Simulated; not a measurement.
Debugging a charge-density difference against the sublattices of LaGaO₃, space group Pm-3m (unnamed code's Python interface).

`drho.py`:
```python
"""Density difference of LaGaO3 against its sublattices."""

import dft as az
import numpy as np

VECTORS = np.array([
    [3.91346, 0.0, 0.0],
    [0.0, 3.91346, 0.0],
    [0.0, 0.0, 3.91346],
])
SITES = [
    ("La", (0.5, 0.5, 0.5)),
    ("Ga", (0.0, 0.0, 0.0)),
    ("O", (0.0, 0.5, 0.0)),
    ("O", (0.0, 0.0, 0.5)),
    ("O", (0.5, 0.0, 0.0)),
]


def crystal_on(cell):
    crystal = az.Crystal(lattice=az.Lattice.of(cell))
    for symbol, position in SITES:
        crystal = crystal.atom(symbol, position)
    return crystal

# same cell, cutoff and mesh for the crystal and its parts
def solve(crystal):
    return (
        crystal
        .functional("PBEsol")
        .occupations("Marzari-Vanderbilt", width=0.1)
        .basis(460, grid_basis="typed")
        .kpoints(6, 6, 6)
        .density()
        .run(threads=1)
    )


whole = solve(crystal_on(VECTORS))
difference = whole.density().channels[0].density_e_per_ang3.copy()
binding = whole.report["free_energy_ev"]
for element in ["La", "Ga", "O"]:
    part = az.Crystal(lattice=az.Lattice.of(VECTORS))
    for symbol, position in SITES:
        if symbol == element:
            part = part.atom(symbol, position)
    alone = solve(part)
    difference -= alone.density().channels[0].density_e_per_ang3
    binding -= alone.report["free_energy_ev"]
    print(f"{element} sublattice: {alone.report['n_electrons']:g} electrons, {alone.report['n_iterations']} iterations")

voxel = abs(np.linalg.det(VECTORS)) / difference.size
print(f"energy of the crystal less its unpolarised sublattices: {binding / len(SITES):.4f} eV/atom")
print(f"net charge of the difference {difference.sum() * voxel:.5f} e, charge rearranged {0.5 * np.abs(difference).sum() * voxel:.3f} e")
print(f"extremes {difference.min():.4f} and {difference.max():.4f} e/A^3")
for (symbol, position) in SITES:
    index = tuple(int(round(p * n)) % n for p, n in zip(position, difference.shape))
    print(f"  change of the pseudo-density at the grid point nearest {symbol}: {difference[index]:+.4f} e/A^3")
```

`python drho.py` gives:
```text
Traceback (most recent call last):
  File "drho.py", line 39, in <module>
    whole = solve(crystal_on(VECTORS))
  File "drho.py", line 30, in solve
    .functional("PBEsol")
     ^^^^^^^^^^
AttributeError: 'Crystal' object has no attribute 'functional'
```

Why does it end like this?

The fault: settings are called on the crystal, without .calculation(). The change:

```diff
--- before
+++ after
@@ -28,3 +28,3 @@
     return (
-        crystal
+        crystal.calculation()
         .functional("PBEsol")
```

The mended script runs so:

```console
$ python drho.py
La sublattice: 11 electrons, 6 iterations
Ga sublattice: 13 electrons, 6 iterations
O sublattice: 18 electrons, 7 iterations
energy of the crystal less its unpolarised sublattices: -5.5101 eV/atom
net charge of the difference -0.00000 e, charge rearranged 1.451 e
extremes -0.1652 and 1.2137 e/A^3
  change of the pseudo-density at the grid point nearest La: +0.0298 e/A^3
  change of the pseudo-density at the grid point nearest Ga: +1.2137 e/A^3
  change of the pseudo-density at the grid point nearest O: +0.0040 e/A^3
  change of the pseudo-density at the grid point nearest O: +0.0040 e/A^3
  change of the pseudo-density at the grid point nearest O: +0.0040 e/A^3
```

Densities and potentials on the grid are those of the valence electrons, and inside the cores they hang on the potentials used. This cell is a computed structure, which may not be the phase found in nature. Charge moved counts every rearrangement, bonding and polarisation too, and is no transfer between atoms; the bare sublattices are artificial references. Values near the nuclei depend on the potentials. Hardware and time: 6 s on 1 thread of Arm Neoverse V1 (shared host), peak memory 0.41 GiB.
